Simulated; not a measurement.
# GaH₃ (triplet): from Hartree-Fock to the top rungs, aug-cc-pVDZ

Aim: climb from Hartree-Fock through coupled cluster and multireference methods for GaH₃ (triplet) at one geometry and basis, and see what each rung misses.

The runs use an electronic-structure code, Gaussian basis; aug-cc-pVDZ, core rule «outside noble gas», up to 14 orbitals frozen.

To be run: UHF; CCSD(T) on ROHF; CCSD(T) on UHF; BCCD(T) on ROHF; CISD as a restricted active space (open shells left free, so some higher excitations enter); CCSDT(Q) on ROHF; CCSDT(Q) on UHF; CCSDTQ on ROHF; CASSCF and MRCISD+Q, 6 electrons in 7 orbitals; CASSCF and NEVPT4(SD), 6 electrons in 7 orbitals; CASSCF and NEVPT2, 6 electrons in 7 orbitals; Full CI.

12 further runs of the same task are left out: 5 for a known fault of the program, 1 that didn't finish, 6 set aside as unsound or not needed. Runs told in other sessions of the task aren't counted.

### Step 1. What is computed

The geometry is a PBE0/def2-TZVP stationary point (not a proven minimum). No spin-orbit coupling is included. The filled d shell of Ga may be among the frozen orbitals whatever the setting's name suggests.

4 atoms, charge 0, spin multiplicity 3.

Atoms are counted from 1 here; the program's logs count them from 0.

Bond lengths: Ga1–H2 1.585 Å, Ga1–H3 1.955 Å, Ga1–H4 1.955 Å, H3–H4 0.811 Å. Angles: H2–Ga1–H3 100.5°, H2–Ga1–H4 100.5°, H3–Ga1–H4 23.9°, Ga1–H3–H4 78.0°, Ga1–H4–H3 78.0°.

In the tables R marks a restricted open-shell determinant and U an unrestricted one; 'valence' is the active space of 6 electrons in 7 orbitals; energies count from the table's Hartree-Fock row.

### Step 2. UHF

Contents of in.yaml:

```yaml
crystal:
  periodic: [false, false, false]
  atoms:
    - {symbol: Ga, position_ang: [0.000000, 0.027726, -0.045695]}
    - {symbol: H, position_ang: [0.000000, -1.477599, -0.541473]}
    - {symbol: H, position_ang: [0.405418, -0.220158, 1.851181]}
    - {symbol: H, position_ang: [-0.405418, -0.220158, 1.851181]}
basis:
  gaussian: {orbitals: aug-cc-pVDZ}
magnetization: {spin_polarized: true, initial_magnetization: 2}
hamiltonian: {xc: hf}
output: {orbitals: {seedname: orbitals}}
```

Command:

```bash
$ dft run in.yaml --threads 1 --pin off --events-out ev --progress --plain --max-ram 4160MiB --backend cpu
```

What it wrote:

```text
Functional definition: HF
  name "HF"
  cite "Fock, Z. Phys. 61, 126 (1930) doi:10.1007/BF01340294"
  parent pbe
  exchange = exact_x
  correlation = 0
659 factors; integrals over basis functions are off by at most 1.4e-3 eV
mean field evaluation 1: about -52376.5086 eV, gradient 7.2e0 eV
mean field evaluation 2: about -52376.5097 eV, gradient 7.2e0 eV
mean field evaluation 4: about -52377.5544 eV, gradient 1.0e0 eV
mean field evaluation 8: about -52377.6023 eV, gradient 1.2e-1 eV
mean field -52377.60295703 eV, -1924.8414058565 hartree, gradient 9.5e-6 eV, S^2 2.007031; 0 other end points of the search recorded, 0 dependent functions left out
reference -52377.60295703 eV, -1924.8414058565 hartree; 18, 16 occupied and 45, 47 virtual orbitals, 659 factors
Total energy: -52377.60295703 eV, -1924.8414058565 hartree
```

Wall time 0.82 s (1 thread of AMD EPYC 7R13, shared host).

From the report: ⟨S²⟩ of the determinant 2.007 (pure triplet: 2.00).

### Step 3. CCSD(T) on ROHF

in.yaml: that of step 2 with these lines changed.

```diff
@@ -9,4 +9,4 @@
   gaussian: {orbitals: aug-cc-pVDZ}
-magnetization: {spin_polarized: true, initial_magnetization: 2}
-hamiltonian: {xc: hf}
-output: {orbitals: {seedname: orbitals}}
+magnetization: {spin_polarized: false, initial_magnetization: 2}
+correlation: {method: ccsd_t, electrons: outside_noble_gas}
+output: {forces: true}
```

The command is unchanged.

What it wrote (excerpt; [...] marks lines left out):

```text
Functional definition: HF
  name "HF"
  cite "Fock, Z. Phys. 61, 126 (1930) doi:10.1007/BF01340294"
  parent pbe
[...]
659 factors; integrals over basis functions are off by at most 1.4e-3 eV
[...]
mean field -52377.54811928 eV, -1924.8393906064 hartree, gradient 7.3e-7 eV, S^2 2.000000; 1 other end points of the search recorded, 0 dependent functions left out
[...]
determinant -52377.54811928 eV, -1924.8393906064 hartree, with singles and doubles -52380.12999623 eV, -1924.9342728342 hartree
determinant -52375.17952706 eV, -1924.7523464477 hartree, with singles and doubles -52377.80468332 eV, -1924.8488191609 hartree
14 core orbitals not correlated: weight in the atoms' cores, before any rotation towards them, 0.998 or more for the frozen orbitals, at most 0.001 for the correlated occupied ones
reference -52377.54811928 eV, -1924.8393906064 hartree; 4, 2 occupied and 45, 47 virtual orbitals, 659 factors
second order -1.92624403 eV of doubles, -0.02122847 eV of singles
cycle   1  -2.55522295 eV  change   -1.4e-1 eV  update   1.9e-2
[...]
cycle  11  -2.56732804 eV  change   -4.7e-7 eV  update   1.1e-6
perturbative correction -0.04948129 eV, -0.0018184037 hartree
[...]
Total energy: -52380.16492861 eV, -1924.9355565755 hartree
Atom 0 at     0.000000     0.027726    -0.045695 Å, force     0.000000     0.220648    -0.216985 eV/Å
Atom 1 at     0.000000    -1.477599    -0.541473 Å, force    -0.000000    -0.171908    -0.037029 eV/Å
Atom 2 at     0.405418    -0.220158     1.851181 Å, force     0.043020    -0.024370     0.127007 eV/Å
Atom 3 at    -0.405418    -0.220158     1.851181 Å, force    -0.043020    -0.024370     0.127007 eV/Å
Dipole moment:     0.000000     0.072938     0.148473 e Å
```

It took 5 s on 1 thread of AMD EPYC 7R13, shared host; peak memory 0.26 GiB.

From the report: correlation -2.6168 eV; T1 0.026; largest double amplitude 0.03.

### Step 4. CCSD(T) on UHF

in.yaml: that of step 3 with these lines changed.

```diff
@@ -9,3 +9,3 @@
   gaussian: {orbitals: aug-cc-pVDZ}
-magnetization: {spin_polarized: false, initial_magnetization: 2}
+magnetization: {spin_polarized: true, initial_magnetization: 2}
 correlation: {method: ccsd_t, electrons: outside_noble_gas}
```

Launched as before.

What it wrote (excerpt; [...] marks lines left out):

```text
Functional definition: HF
  name "HF"
  cite "Fock, Z. Phys. 61, 126 (1930) doi:10.1007/BF01340294"
  parent pbe
[...]
659 factors; integrals over basis functions are off by at most 1.4e-3 eV
[...]
mean field -52377.60295703 eV, -1924.8414058565 hartree, gradient 2.8e-6 eV, S^2 2.007031; 1 other end points of the search recorded, 0 dependent functions left out
determinant -52377.60295703 eV, -1924.8414058565 hartree, with singles and doubles -52380.14286084 eV, -1924.9347456000 hartree
determinant -52375.24423084 eV, -1924.7547242679 hartree, with singles and doubles -52377.82074080 eV, -1924.8494092624 hartree
14 core orbitals not correlated: weight in the atoms' cores, before any rotation towards them, 0.998 or more for the frozen orbitals, at most 0.001 for the correlated occupied ones
reference -52377.60295703 eV, -1924.8414058565 hartree; 4, 2 occupied and 45, 47 virtual orbitals, 659 factors
second order -1.91557270 eV of doubles, -0.00000000 eV of singles
cycle   1  -2.51598820 eV  change   -1.3e-1 eV  update   1.8e-2
[...]
cycle  11  -2.52734828 eV  change   -4.4e-7 eV  update   1.1e-6
perturbative correction -0.04812102 eV, -0.0017684150 hartree
[...]
Total energy: -52380.17842633 eV, -1924.9360526077 hartree
Atom 0 at     0.000000     0.027726    -0.045695 Å, force    -0.000000     0.218013    -0.219749 eV/Å
Atom 1 at     0.000000    -1.477599    -0.541473 Å, force     0.000000    -0.168292    -0.034668 eV/Å
Atom 2 at     0.405418    -0.220158     1.851181 Å, force     0.039264    -0.024861     0.127208 eV/Å
Atom 3 at    -0.405418    -0.220158     1.851181 Å, force    -0.039264    -0.024861     0.127209 eV/Å
Dipole moment:     0.000000     0.074027     0.149361 e Å
```

Run time: 4.7 s. Hardware: 1 thread of AMD EPYC 7R13, shared host; peak memory 0.26 GiB.

From the report: ⟨S²⟩ of the determinant 2.007 (pure triplet: 2.00); correlation -2.5755 eV; T1 0.019; largest double amplitude 0.02.

### Step 5. BCCD(T) on ROHF

in.yaml: that of step 4 with these lines changed.

```diff
@@ -9,4 +9,3 @@
   gaussian: {orbitals: aug-cc-pVDZ}
-magnetization: {spin_polarized: true, initial_magnetization: 2}
-correlation: {method: ccsd_t, electrons: outside_noble_gas}
-output: {forces: true}
+magnetization: {spin_polarized: false, initial_magnetization: 2}
+correlation: {method: bccd_t, electrons: outside_noble_gas}
```

Same command.

What it wrote (excerpt; [...] marks lines left out):

```text
Functional definition: HF
  name "HF"
  cite "Fock, Z. Phys. 61, 126 (1930) doi:10.1007/BF01340294"
  parent pbe
[...]
659 factors; integrals over basis functions are off by at most 1.4e-3 eV
[...]
mean field -52377.54811928 eV, -1924.8393906064 hartree, gradient 7.3e-7 eV, S^2 2.000000; 1 other end points of the search recorded, 0 dependent functions left out
[...]
determinant -52377.54811928 eV, -1924.8393906064 hartree, with singles and doubles -52380.12999623 eV, -1924.9342728342 hartree
determinant -52375.17952706 eV, -1924.7523464477 hartree, with singles and doubles -52377.80468332 eV, -1924.8488191609 hartree
14 core orbitals not correlated: weight in the atoms' cores, before any rotation towards them, 0.998 or more for the frozen orbitals, at most 0.001 for the correlated occupied ones
reference -52377.54811928 eV, -1924.8393906064 hartree; 4, 2 occupied and 45, 47 virtual orbitals, 659 factors
second order -1.92624403 eV of doubles, -0.02122847 eV of singles
cycle   1  -2.56031789 eV  change   -1.4e-1 eV  update   2.0e-2
[...]
cycle  10  -2.56659161 eV  change   -5.5e-7 eV  update   4.6e-6
perturbative correction -0.05061870 eV, -0.0018602030 hartree
Total energy: -52380.16532959 eV, -1924.9355713112 hartree
```

Wall time 2.4 s (1 thread of AMD EPYC 7R13, shared host).

From the report: correlation -2.6172 eV; largest double amplitude 0.03.

### Step 6. CISD as a restricted active space (open shells left free, so some higher excitations enter)

in.yaml: that of step 5 with these lines changed.

```diff
@@ -10,2 +10,2 @@
 magnetization: {spin_polarized: false, initial_magnetization: 2}
-correlation: {method: bccd_t, electrons: outside_noble_gas}
+correlation: {active_space: {ras: {orbitals: [2, 2, 45], electrons: 6, max_holes: 2, max_particles: 2}, fixed_orbitals: true}}
```

Same command.

What it wrote:

```text
Functional definition: HF
  name "HF"
  cite "Fock, Z. Phys. 61, 126 (1930) doi:10.1007/BF01340294"
  parent pbe
  exchange = exact_x
  correlation = 0
659 factors; integrals over basis functions are off by at most 1.4e-3 eV
mean field evaluation 1: about -52376.5098 eV, gradient 7.9e0 eV
mean field evaluation 2: about -52376.5106 eV, gradient 7.9e0 eV
mean field evaluation 4: about -52377.5103 eV, gradient 1.2e0 eV
mean field evaluation 8: about -52377.5481 eV, gradient 1.7e-4 eV
mean field -52377.54811928 eV, -1924.8393906064 hartree, gradient 7.3e-7 eV, S^2 2.000000; 0 other end points of the search recorded, 0 dependent functions left out
reference -52377.54811928 eV, -1924.8393906064 hartree; 18, 16 occupied and 45, 47 virtual orbitals, 659 factors
state -52380.04423296 eV, -1924.9311210922 hartree
Total energy: -52380.04423296 eV, -1924.9311210922 hartree
```

It took 1.5 s on 1 thread of AMD EPYC 7R13, shared host.

From the report: 40,448 determinants.

### Step 7. CCSDT(Q) on ROHF

in.yaml: that of step 6 with these lines changed.

```diff
@@ -10,2 +10,2 @@
 magnetization: {spin_polarized: false, initial_magnetization: 2}
-correlation: {active_space: {ras: {orbitals: [2, 2, 45], electrons: 6, max_holes: 2, max_particles: 2}, fixed_orbitals: true}}
+correlation: {method: ccsdt_q, electrons: outside_noble_gas}
```

Launched as before.

What it wrote (excerpt; [...] marks lines left out):

```text
Functional definition: HF
  name "HF"
  cite "Fock, Z. Phys. 61, 126 (1930) doi:10.1007/BF01340294"
  parent pbe
[...]
1107 factors; integrals over basis functions are off by at most 2.4e-7 eV
[...]
mean field -52377.54819593 eV, -1924.8393934232 hartree, gradient 7.0e-7 eV, S^2 2.000000; 1 other end points of the search recorded, 0 dependent functions left out
[...]
determinant -52377.54819593 eV, -1924.8393934232 hartree, with singles and doubles -52380.13007842 eV, -1924.9342758547 hartree
determinant -52375.17960281 eV, -1924.7523492316 hartree, with singles and doubles -52377.80476349 eV, -1924.8488221072 hartree
14 core orbitals not correlated: weight in the atoms' cores, before any rotation towards them, 0.998 or more for the frozen orbitals, at most 0.001 for the correlated occupied ones
reference -52377.54819593 eV, -1924.8393934232 hartree; 4, 2 occupied and 45, 47 virtual orbitals, 1107 factors
second order -1.92625116 eV of doubles, -0.02122839 eV of singles
cycle   1  -2.37106292 eV  change   -4.2e-1 eV  update   5.9e-2
[...]
cycle  15  -2.63373668 eV  change    4.1e-7 eV  update   2.7e-7
perturbative correction -0.00095800 eV, -0.0000352057 hartree
Total energy: -52380.18289060 eV, -1924.9362166665 hartree
```

It took 17 s on 1 thread of AMD EPYC 7R13, shared host; peak memory 0.4 GiB.

From the report: correlation -2.6347 eV; T1 0.027; largest double amplitude 0.03.

### Step 8. CCSDT(Q) on UHF

in.yaml: that of step 7 with these lines changed.

```diff
@@ -9,3 +9,3 @@
   gaussian: {orbitals: aug-cc-pVDZ}
-magnetization: {spin_polarized: false, initial_magnetization: 2}
+magnetization: {spin_polarized: true, initial_magnetization: 2}
 correlation: {method: ccsdt_q, electrons: outside_noble_gas}
```

Same command.

What it wrote (excerpt; [...] marks lines left out):

```text
Functional definition: HF
  name "HF"
  cite "Fock, Z. Phys. 61, 126 (1930) doi:10.1007/BF01340294"
  parent pbe
[...]
1107 factors; integrals over basis functions are off by at most 2.4e-7 eV
[...]
mean field -52377.60303359 eV, -1924.8414086701 hartree, gradient 1.4e-6 eV, S^2 2.007031; 1 other end points of the search recorded, 0 dependent functions left out
determinant -52377.60303359 eV, -1924.8414086701 hartree, with singles and doubles -52380.14294295 eV, -1924.9347486174 hartree
determinant -52375.24430639 eV, -1924.7547270443 hartree, with singles and doubles -52377.82082023 eV, -1924.8494121814 hartree
14 core orbitals not correlated: weight in the atoms' cores, before any rotation towards them, 0.998 or more for the frozen orbitals, at most 0.001 for the correlated occupied ones
reference -52377.60303359 eV, -1924.8414086701 hartree; 4, 2 occupied and 45, 47 virtual orbitals, 1107 factors
second order -1.91557985 eV of doubles, -0.00000000 eV of singles
cycle   1  -2.33638158 eV  change   -4.2e-1 eV  update   5.8e-2
[...]
cycle  15  -2.59217389 eV  change    3.5e-7 eV  update   2.4e-7
perturbative correction -0.00097630 eV, -0.0000358782 hartree
Total energy: -52380.19618377 eV, -1924.9367051815 hartree
```

Wall time 16 s (1 thread of AMD EPYC 7R13, shared host); peak memory 0.38 GiB.

From the report: ⟨S²⟩ of the determinant 2.007 (pure triplet: 2.00); correlation -2.5932 eV; T1 0.020; largest double amplitude 0.03.

### Step 9. CCSDTQ on ROHF

in.yaml: that of step 8 with these lines changed.

```diff
@@ -9,3 +9,3 @@
   gaussian: {orbitals: aug-cc-pVDZ}
-magnetization: {spin_polarized: true, initial_magnetization: 2}
-correlation: {method: ccsdt_q, electrons: outside_noble_gas}
+magnetization: {spin_polarized: false, initial_magnetization: 2}
+correlation: {method: ccsdtq, electrons: outside_noble_gas}
```

Command:

```bash
$ dft run in.yaml --threads 2 --pin off --events-out ev --progress --plain --max-ram 49920MiB --backend cuda --devices 0, --max-vram 37GiB
```

What it wrote (excerpt; [...] marks lines left out):

```text
Functional definition: HF
  name "HF"
  cite "Fock, Z. Phys. 61, 126 (1930) doi:10.1007/BF01340294"
  parent pbe
[...]
1107 factors; integrals over basis functions are off by at most 2.4e-7 eV
[...]
mean field -52377.54819593 eV, -1924.8393934232 hartree, gradient 7.0e-7 eV, S^2 2.000000; 1 other end points of the search recorded, 0 dependent functions left out
[...]
determinant -52377.54819593 eV, -1924.8393934232 hartree, with singles and doubles -52380.13007715 eV, -1924.9342758081 hartree
determinant -52375.17960281 eV, -1924.7523492315 hartree, with singles and doubles -52377.80476178 eV, -1924.8488220443 hartree
14 core orbitals not correlated: weight in the atoms' cores, before any rotation towards them, 0.998 or more for the frozen orbitals, at most 0.001 for the correlated occupied ones
reference -52377.54819593 eV, -1924.8393934232 hartree; 4, 2 occupied and 45, 47 virtual orbitals, 1107 factors
second order -1.92625116 eV of doubles, -0.02122839 eV of singles
cycle   1  -2.37106387 eV  change   -4.2e-1 eV  update   5.9e-2
[...]
cycle  16  -2.63494626 eV  change    2.0e-7 eV  update   1.5e-7
Total energy: -52380.18314219 eV, -1924.9362259123 hartree
```

Run time: 15 s. Hardware: 1 × H100 (card shared with other runs) with 2 threads of AMD EPYC 7R13, shared host; peak host memory 0.88 GiB.

From the report: correlation -2.6349 eV; T1 0.027; largest double amplitude 0.03.

### Step 10. CASSCF and MRCISD+Q, 6 electrons in 7 orbitals

in.yaml: that of step 9 with these lines changed.

```diff
@@ -10,2 +10,2 @@
 magnetization: {spin_polarized: false, initial_magnetization: 2}
-correlation: {method: ccsdtq, electrons: outside_noble_gas}
+correlation: {method: fic_mrcisd_q, electrons: outside_noble_gas, active_space: {window: {electrons: 6, orbitals: 7}, shells: [{species: Ga, l: s, shell: 4}, {species: Ga, l: p, shell: 4}, {species: H, l: s, shell: 1}]}}
```

Command:

```bash
$ dft run in.yaml --threads 1 --pin off --events-out ev --progress --plain --max-ram 4160MiB --backend cpu
```

What it wrote (excerpt; [...] marks lines left out):

```text
Functional definition: HF
  name "HF"
  cite "Fock, Z. Phys. 61, 126 (1930) doi:10.1007/BF01340294"
  parent pbe
[...]
1107 factors; integrals over basis functions are off by at most 2.4e-7 eV
[...]
mean field -52377.54819593 eV, -1924.8393934232 hartree, gradient 7.0e-7 eV, S^2 2.000000; 0 other end points of the search recorded, 0 dependent functions left out
reference -52377.54819593 eV, -1924.8393934232 hartree; 18, 16 occupied and 45, 47 virtual orbitals, 1107 factors
state -52378.71438234 eV, -1924.8822499833 hartree
contracted CI cycle   1: correlation 0.00000000 eV, 0.0000000000 hartree, residual 8.58e0 eV
contracted CI cycle   2: correlation -1.32154608 eV, -0.0485659226 hartree, residual 2.01e0 eV
contracted CI cycle   3: correlation -1.39476019 eV, -0.0512564915 hartree, residual 5.73e-1 eV
contracted CI cycle   4: correlation -1.40073104 eV, -0.0514759163 hartree, residual 1.76e-1 eV
contracted CI cycle   5: correlation -1.40130040 eV, -0.0514968399 hartree, residual 5.46e-2 eV
contracted CI cycle   6: correlation -1.40135925 eV, -0.0514990027 hartree, residual 1.85e-2 eV
contracted CI cycle   7: correlation -1.40136583 eV, -0.0514992443 hartree, residual 6.88e-3 eV
contracted CI cycle   8: correlation -1.40136677 eV, -0.0514992791 hartree, residual 2.50e-3 eV
contracted CI cycle   9: correlation -1.40136690 eV, -0.0514992836 hartree, residual 8.86e-4 eV
state -52378.71438234 eV, -1924.8822499833 hartree; corrected -52380.16793536 eV, -1924.9356670715 hartree
Total energy: -52380.16793536 eV, -1924.9356670715 hartree
Checks for a lower state left out: starts, orbital_swaps
```

Wall time 3.7 s (1 thread of AMD EPYC 7R13, shared host).

From the report: 600 determinants; active occupations 1.98, 1.97, 1.00, 1.00, 0.03, 0.02, 0.01.

### Step 11. CASSCF and NEVPT4(SD), 6 electrons in 7 orbitals

Contents of in.yaml:

```yaml
crystal:
  periodic: [false, false, false]
  atoms:
    - {symbol: Ga, position_ang: [0.000000, 0.027726, -0.045695]}
    - {symbol: H, position_ang: [0.000000, -1.477599, -0.541473]}
    - {symbol: H, position_ang: [0.405418, -0.220158, 1.851181]}
    - {symbol: H, position_ang: [-0.405418, -0.220158, 1.851181]}
basis:
  gaussian: {orbitals: aug-cc-pVDZ}
magnetization: {spin_polarized: false, initial_magnetization: 2}
correlation: {method: fic_nevpt4_sd, electrons: outside_noble_gas, active_space: {window: {electrons: 6, orbitals: 7}, shells: [{species: Ga, l: s, shell: 4}, {species: Ga, l: p, shell: 4}, {species: H, l: s, shell: 1}]}}
```

Launched as before.

What it wrote:

```text
Functional definition: HF
  name "HF"
  cite "Fock, Z. Phys. 61, 126 (1930) doi:10.1007/BF01340294"
  parent pbe
  exchange = exact_x
  correlation = 0
1107 factors; integrals over basis functions are off by at most 2.4e-7 eV
mean field evaluation 1: about -52376.5103 eV, gradient 7.9e0 eV
mean field evaluation 2: about -52376.5107 eV, gradient 7.9e0 eV
mean field evaluation 4: about -52377.5102 eV, gradient 1.2e0 eV
mean field evaluation 8: about -52377.5482 eV, gradient 1.7e-4 eV
mean field -52377.54819593 eV, -1924.8393934232 hartree, gradient 7.0e-7 eV, S^2 2.000000; 0 other end points of the search recorded, 0 dependent functions left out
reference -52377.54819593 eV, -1924.8393934232 hartree; 18, 16 occupied and 45, 47 virtual orbitals, 1107 factors
state -52378.71438234 eV, -1924.8822499833 hartree
state -52378.71438234 eV, -1924.8822499833 hartree; corrected -52380.07981455 eV, -1924.9324286916 hartree
Total energy: -52380.07981455 eV, -1924.9324286916 hartree
Checks for a lower state left out: starts, orbital_swaps
```

It took 3.5 s on 1 thread of AMD EPYC 7R13, shared host.

From the report: 600 determinants; active occupations 1.98, 1.97, 1.00, 1.00, 0.03, 0.02, 0.01.

[end of part 1 of 2]
